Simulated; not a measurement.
The system is Si2Ru.

```xyz
3
Lattice="2.8800 0.0000 0.0000 0.0000 2.8800 0.0000 0.0000 0.0000 5.2794" Properties=species:S:1:pos:R:3 pbc="T T T"
Ru    0.0000    0.0000    0.0000
Si    1.4400    1.4400    1.4755
Si    1.4400    1.4400    3.8039
```

The cell comes from a database or a generator and needn't be the stable form of this composition.

- Program: an electronic-structure code
- Task: single point
- Functional: PBEsol
- Potentials or basis: built-in PAW
- Cutoff: 420 eV (not typed: the program's choice for these potentials)
- k mesh: 9 × 9 × 5
- Occupations: fermi-dirac, width 0.05 eV
- Spin: no spin polarisation

On this cell: pressure -5.4 GPa; largest force 0.271 eV/Å; band gap on the k mesh none (metal or under the smearing width).

The same run follows on a disturbed copy (atoms moved at random, drawn with an rms of 0.05 Å):

```
Ru Si
1.0
     2.87999    0.00000    0.00000
     0.00000    2.87999    0.00000
     0.00000    0.00000    5.27942
Ru Si
1 2
Direct
  0.01491 0.99858 0.00286
  0.48969 0.49833 0.27630
  0.49678 0.49928 0.72274
```

What changes?

The energy (extrapolated to zero smearing) moves by +3.6 meV/atom; pressure -4.5 GPa; largest force 0.382 eV/Å; band gap on the k mesh none (metal or under the smearing width).

Forces in eV/Å, atoms in the order of the input:
```
Ru  -0.321  0.003 -0.207
Si   0.223  0.005  0.298
Si   0.098 -0.007 -0.090
```

Stress tensor (GPa, compression positive):
```
-4.56  0.00  0.51
 0.00 -4.41  0.04
 0.51  0.04 -4.53
```

Caveats: the PAW data sets come from PBE, with cores solved anew for the run's functional, which leaves a small shift of forces and pressure.

Time and hardware: of two timed runs behind this (PBEsol single point; inputs of 3 atoms), the shorter took 1.4 s of wall time and the longer 7.5 s, on one thread of Intel Xeon at 2.3 GHz. Launch command: `dft run input.yaml --threads 1 --pin off --max-ram 3584MiB --backend cpu --events-out ev --progress --plain --runs-dir out`. The hosts were shared, and the program was a development build.
